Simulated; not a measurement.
**Os: how the settings move a single-point run**

Aim: see which settings change the result for Os, by how much, and at what cost.

Method: reference: DFT, PBE, all-electron LAPW, scalar-relativistic.

**1. The system as given**

The structure is cubic, space group Fm-3m (No. 225). The conventional cell has a = 3.890 Å, b = 3.890 Å, c = 3.890 Å, α = 90.00°, β = 90.00°, γ = 90.00°. Around Os (site symmetry m-3m) lie 12 Os at 2.75 Å.

Coordinates:

```cif
data_structure
_symmetry_space_group_name_H-M 'Fm-3m'
_symmetry_Int_Tables_number 225
_cell_length_a 3.8900
_cell_length_b 3.8900
_cell_length_c 3.8900
_cell_angle_alpha 90.000
_cell_angle_beta 90.000
_cell_angle_gamma 90.000
_cell_volume 58.86
loop_
_atom_site_label
_atom_site_type_symbol
_atom_site_symmetry_multiplicity
_atom_site_Wyckoff_symbol
_atom_site_fract_x
_atom_site_fract_y
_atom_site_fract_z
_atom_site_occupancy
Os1 Os 4 a 0.00000 0.00000 0.00000 1
```

**2. Reference**

Contents of input.yaml:

```yaml
crystal:
  lattice:
    - [0.0, 1.945, 1.945]
    - [1.945, 0.0, 1.945]
    - [1.945, 1.945, 0.0]
  atoms:
    - { symbol: Os, position: [0.0, 0.0, 0.0] }
kpoints:
  mp_grid: { grid: [14, 14, 14] }
scf:
  occupations: { method: fermi_dirac, width: 0.03 }
hamiltonian:
  xc: pbe
  pseudopotentials:
    kind: all_electron
    lapw: { basis_error: 0.00025 }
    dirac_shells: { Os: ["4p", "4d"] }
output:
  forces: true
  stress: true
  eigenvalues: true
```

Run with:

```console
dft run input.yaml --threads 1 --pin off --max-ram 2048MiB --backend cpu --events-out ev --progress --plain --runs-dir out
```

From the output:

```text
[...]
Basis set: ecut = 318.7670478120874 eV, 181 PW (Γ), exchange–correlation at level 2
[...]
k-points: 104 of 2744
[...]
SCF iter   1: F=—  HF=-470181.626474 eV  |F-HF|=—  |Δ(HF+E_count)|=         —  Δρ=2.45e-2  dr2=3.87e-2  ethr=8.35e-5  ⟨swp⟩=3.0  Hψ=18115  notcnv=0
preconditioner: auto → Kerker (q_TF=auto, 3.299 Å⁻¹)  [metal: Δε(μ)=0.038 eV  Ē_g=43.314 eV  σ=0.030 eV  W_gap=0.29  n_scr=14 (ndim 8)  ℏωp=51.2 eV  f_vac=0.000  D(μ)=1.55/eV (n_scr^D=14)]
SCF iter   2: F=—  HF=-470181.478058 eV  |F-HF|=—  |Δ(HF+E_count)|=   1.48e-1  Δρ=9.78e-3  dr2=7.98e-3  ethr=8.35e-5  ⟨swp⟩=2.4  Hψ=9060  notcnv=0
[...]
SCF iter   7: F=—  HF=-470181.472155 eV  |F-HF|=—  |Δ(HF+E_count)|=   6.53e-8  Δρ=6.79e-5  dr2=6.64e-7  ethr=1.36e-8  ⟨swp⟩=2.0  Hψ=8507  notcnv=0
SCF iter   8: F=-470181.472155 eV  HF=-470181.472155 eV  |F-HF|=2.79e-9  |Δ(HF+E_count)|=   9.57e-8  Δρ=1.67e-5  dr2=3.22e-8  ethr=1.44e-9  ⟨swp⟩=2.0  Hψ=8507  notcnv=0
[...]
SCF converged after 8 iterations
Free energy (F): -470181.472155 eV
[...]
E sigma→0 (E₀):  -470181.469836 eV
[...]
Fermi energy:    30.713588 eV
[...]
  P = ⅓ Tr σ = -9.2509 GPa (-92.509 kbar)
[...]
```

Wall time 20 s (1 thread of Arm Neoverse V1, shared host); peak memory 0.37 GiB.

**3. Variant: dr2_threshold 1.0e-06**

Edit input.yaml of step 2 so:

```diff
@@ -11,2 +11,3 @@
   occupations: { method: fermi_dirac, width: 0.03 }
+  convergence: { dr2_threshold: 1.0e-06 }
 hamiltonian:
```

Run with:

```console
dft run input.yaml --threads 1 --pin off --max-ram 2048MiB --backend cpu --events-out ev --progress --plain --runs-dir out
```

Log:

```text
Warning: scf.convergence.dr2_threshold = 1e-6 eV is looser than this run's default, which is 1e-7 eV or tighter. The error in the forces grows as the threshold's square root, so leave the key out unless less accurate forces are enough
Warning: output.stress: scf.convergence.dr2_threshold = 1e-6 eV is looser than the 1e-7 eV advised for a printed stress on datasets or a basis made for the crystal, by an estimate of what a threshold leaves in their stress. Set scf.convergence.dr2_threshold to 1e-7 eV or tighter
LAPW: plane waves up to 9.147 Å⁻¹, error target 2.5e-4 eV per atom; small_component_spin mean_spin; Os in spheres of 1.375 Å, 46 of its electrons in bands, Dirac shells [2p, 3p, 4p, 3d, 4d]
Engine: dft
Pseudopotentials: kind: all_electron
Pseudopotential: Os, LAPW, valence charge 46, Koelling and Harmon's equation with Dirac's for 2p 3p 4p 3d 4d, gaussian nucleus
Functional definition: PBE
  parameter kappa = 0.804
  parameter beta = 0.06672455060314922
  exchange = pbe_x(kappa = kappa, mu = beta*pi^2/3)
  correlation = pbe_c(beta = beta)
Crystal: 1 atoms, lattice volume = 14.716 Å³
Basis set: ecut = 318.7670478120874 eV, 181 PW (Γ), exchange–correlation at level 2
Bands: 28, of which v1, the nominal top of the filled ones, is band 23 counted from 1 (22 counted from 0)
Symmetry: 48 space group operations
Space group: Fm-3m (ITA 225), of the structure as read, at distance tolerance 2.5e-5 Å
k-points: 104 of 2744
Non-local potential: Os, projectors of the file, none
Initial density: superposition of atomic densities (chi_scale 0.1, normalization cell)
Initial wavefunctions: plane waves of lowest kinetic energy (no species holds an atomic orbital)
Functional: x = pbe(κ = 0.804, μ = 0.2195149727645171), c = pbe(β = 0.06672455060314922)
iter 1 solved again at ethr=8.35e-5 eV; its pass at ethr=1.00e-1 eV (dr2=3.84e-2 eV) is discarded
SCF iter   1: F=—  HF=-470181.626474 eV  |F-HF|=—  |Δ(HF+E_count)|=         —  Δρ=2.45e-2  dr2=3.87e-2  ethr=8.35e-5  ⟨swp⟩=3.0  Hψ=18115  notcnv=0
preconditioner: auto → Kerker (q_TF=auto, 3.299 Å⁻¹)  [metal: Δε(μ)=0.038 eV  Ē_g=43.314 eV  σ=0.030 eV  W_gap=0.29  n_scr=14 (ndim 8)  ℏωp=51.2 eV  f_vac=0.000  D(μ)=1.55/eV (n_scr^D=14)]
SCF iter   2: F=—  HF=-470181.478058 eV  |F-HF|=—  |Δ(HF+E_count)|=   1.48e-1  Δρ=9.78e-3  dr2=7.98e-3  ethr=8.35e-5  ⟨swp⟩=2.4  Hψ=9060  notcnv=0
SCF iter   3: F=—  HF=-470181.472355 eV  |F-HF|=—  |Δ(HF+E_count)|=         —  Δρ=6.83e-3  dr2=4.45e-3  ethr=1.74e-5  ⟨swp⟩=2.0  Hψ=8506  notcnv=0
the basis was enlarged: its passes take 319.4 KiB over the memory plan, 1 of 1 planned eigensolver slots
SCF iter   4: F=—  HF=-470181.471929 eV  |F-HF|=—  |Δ(HF+E_count)|=   4.26e-4  Δρ=3.92e-3  dr2=1.75e-3  ethr=9.68e-6  ⟨swp⟩=2.0  Hψ=8504  notcnv=0
SCF iter   5: F=—  HF=-470181.472133 eV  |F-HF|=—  |Δ(HF+E_count)|=   2.03e-4  Δρ=1.17e-3  dr2=1.90e-4  ethr=3.81e-6  ⟨swp⟩=2.0  Hψ=8402  notcnv=0
iter 6 solved again at ethr=1.36e-8 eV; its pass at ethr=4.12e-7 eV (dr2=6.25e-6 eV) is discarded
SCF iter   6: F=—  HF=-470181.472155 eV  |F-HF|=—  |Δ(HF+E_count)|=   2.23e-5  Δρ=2.38e-4  dr2=6.24e-6  ethr=1.36e-8  ⟨swp⟩=2.0  Hψ=14453  notcnv=0
SCF iter   7: F=-470181.472155 eV  HF=-470181.472155 eV  |F-HF|=1.29e-7  |Δ(HF+E_count)|=   6.50e-8  Δρ=6.79e-5  dr2=6.64e-7  ethr=1.36e-8  ⟨swp⟩=2.0  Hψ=8507  notcnv=0
SCF 1 converged in 7 iterations: F = -470181.472155 eV  dr2 = 6.64e-7
SCF converged after 7 iterations
Free energy (F): -470181.472155 eV
Harris-Foulkes:  -470181.472155 eV  (|F-HF|=1.29e-7)
Internal energy: -470181.467517 eV  (E = F + TS)
E sigma→0 (E₀):  -470181.469836 eV
Entropy (-TS):   -0.004638 eV (-4.638 meV/atom)
Fermi energy:    30.713770 eV
--- Per-component energies (eV) ---
  E_band       = -5182.950072
  E_kinetic    = 533409.188951
  E_xc         = -9282.743692
  E_electrostatic = -994307.912776  (all electrons and nuclei)
  E_smearing   = -0.004638  (= −TS)
  E_closure    = 0.000000  (closes the sum)
  E_atoms      = -470170.629045  (free atoms, spherical and without spin; not in F)
  Σ components = -470181.472155   (vs F -470181.472155, Δ=0.00e0)
  Basis errors (estimates in eV, not in F): energy 5.9e-5 per atom: plane waves 4.6e-5 (2.4e-5 summed), levels above the bands 1.5e-266, relativity 3.7e-8, radial functions 1.2e-5, core shells 4.7e-9; eigenvalues (radial functions only) 3.4e-7; not estimated: angular momenta, meshes, grids; target (lapw.basis_error) 2.5e-4; muffin-tin radii Os 1.375 Å
--- Forces (eV/Å), atoms counted from 1 ---
  atom   1  Os    -0.00000000     0.00000000     0.00000000
  max |Σ_I F_I| component: 1.97e-30 eV/Å
--- Stress (GPa, compression-positive) ---
       -9.247643      -0.000000       0.000000
       -0.000000      -9.247643       0.000000
        0.000000       0.000000      -9.247643
  P = ⅓ Tr σ = -9.2476 GPa (-92.476 kbar)
--- Band table (eV; the first three rows and the last of 104) ---
  k-point 0: bands = ["-434.6918", "-434.6918", "-434.6918", "-236.4240", "-236.4240", "-236.4240", "-236.4089", "-236.4089", "-55.6295", "-16.1958", "-16.1715", "-16.1715", "-16.1715", "-16.1665", "-16.1665", "-16.1665", "-14.5798", "-14.5798", "-14.5798", "20.3667", "27.9685", "27.9685", "27.9685", "30.8035", "30.8035", "44.1453", "49.5947", "49.5947"]
  k-point 1: bands = ["-434.6918", "-434.6918", "-434.6918", "-236.4240", "-236.4240", "-236.4240", "-236.4089", "-236.4089", "-55.6255", "-16.1953", "-16.1715", "-16.1711", "-16.1711", "-16.1672", "-16.1672", "-16.1665", "-14.6271", "-14.5861", "-14.5861", "20.5941", "27.8331", "28.0687", "28.0687", "30.7318", "30.7318", "44.5574", "48.6258", "49.9881"]
  k-point 2: bands = ["-434.6918", "-434.6918", "-434.6918", "-236.4240", "-236.4240", "-236.4240", "-236.4089", "-236.4089", "-55.6145", "-16.1940", "-16.1717", "-16.1704", "-16.1704", "-16.1690", "-16.1690", "-16.1664", "-14.7583", "-14.6038", "-14.6038", "21.2345", "27.5218", "28.3008", "28.3008", "30.6158", "30.6158", "45.5756", "46.9766", "51.1145"]
  k-point 103: bands = ["-434.6918", "-434.6918", "-434.6918", "-236.4240", "-236.4239", "-236.4239", "-236.4089", "-236.4089", "-55.5230", "-16.1830", "-16.1819", "-16.1813", "-16.1775", "-16.1665", "-16.1657", "-16.1650", "-15.2375", "-15.1209", "-14.9249", "25.2153", "26.1991", "27.5763", "30.2003", "33.6942", "39.6552", "39.7182", "41.1233", "44.8074"]
```

Run time: 19 s. Hardware: 1 thread of Arm Neoverse V1, shared host; peak memory 0.38 GiB.

With the changed convergence setting the energy agrees within 0.5 meV/atom. Cost: 7 SCF cycles against 8.

**4. Comparison**

| run | ending | energy change | pressure (GPa) | gap (eV) | force (eV/Å) | cycles | time |
| --- | --- | --- | --- | --- | --- | --- | --- |
| reference | converged | 0 | -9.3 | 0.00 | 0.00 | 8 | 20 s |
| 1: dr2_threshold 1.0e-06 | converged | 0.0 meV/atom | -9.2 | 0.00 | 0.00 | 7 | 19 s |

Residual by cycle in the longest SCF loop of each run; runs are numbered as in the table. The quantity is the density residual dr2, in eV.

```
cycle  reference    run 1
    1     0.0387   0.0387
    2    0.00798  0.00798
    3    0.00445  0.00445
    4    0.00175  0.00175
    5     1.9e-4   1.9e-4
    6     6.2e-6   6.2e-6
    7     6.6e-7   6.6e-7
    8     3.2e-8        -
```

**Reading.** The changed convergence setting doesn't alter the result here (within 0.5 meV/atom). Cost: 7 SCF cycles against 8.
